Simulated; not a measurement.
CsEu3 under changes of volume

One of the cells (54.216 Å³/atom); the others are scaled copies at fixed shape and fractional positions:

```xyz
4
Lattice="0.0000 4.7685 4.7685 4.7685 0.0000 4.7685 4.7685 4.7685 0.0000" Properties=species:S:1:pos:R:3 pbc="T T T"
Eu    4.7685    4.7685    4.7685
Eu    7.1528    7.1528    7.1528
Eu    2.3843    2.3843    2.3843
Cs    0.0000    0.0000    0.0000
```

The cell comes from a database or a generator and needn't be the stable form of this composition.

| Quantity | Value |
| --- | --- |
| Program | unnamed code |
| Functional | PBE |
| Potentials or basis | built-in PAW |
| Cutoff | 420 eV (not typed: the program's choice for these potentials) |
| k mesh | 5 × 5 × 5 |
| Occupations | fermi-dirac, width 0.05 eV |
| Spin | collinear spin, ferromagnetic start |
| Starting moments | [7.0, 7.0, 7.0, 0.0] μB |

```tsv
volume (Å³/atom)	energy over the lowest point (meV/atom)	pressure (GPa)	moment (μB per cell)
50.963	?	?	?
52.047	0.46	0.2	22.88
53.131	0.00	0.0	22.85
54.216	0.71	-0.2	22.82
55.300	2.53	-0.3	22.79
56.384	5.27	-0.5	22.75
57.469	8.89	-0.6	22.71
```

What does the run at 50.963 Å³/atom give?

Energy over the lowest point 2.19 meV/atom; pressure 0.3 GPa; moment 22.90 μB per cell.

Worked out: A Birch-Murnaghan fit of order 3 (a polynomial in V^(-2/3)) to the other rows has its minimum at 52.99 Å³/atom with B0 = V·E''(V) = 8.8 GPa and B' = 4.4. It gives 2.27 meV/atom at 50.963 Å³/atom, against the run's 2.19, and -dE/dV = 0.4 GPa, against 0.3. A straight line through the other rows of the moment, of slope -0.0311 μB per Å³/atom, extrapolates to 22.92 μB, against the run's 22.90.

Energies are extrapolated to zero smearing.

Caveats: without U or exact exchange the f levels are misplaced, which can close gaps and shift moments and volumes.

Time and hardware: 7 timed runs behind this (PBE single point; inputs of 4 atoms) took 13 to 19 s of wall time each (median 16 s), on 2 threads of Arm Neoverse V1. Launch command: `dft run input.yaml --threads 2 --pin off --max-ram 5120MiB --backend cpu --events-out ev --progress --plain --runs-dir out`. The hosts were shared, and the program was a development build.
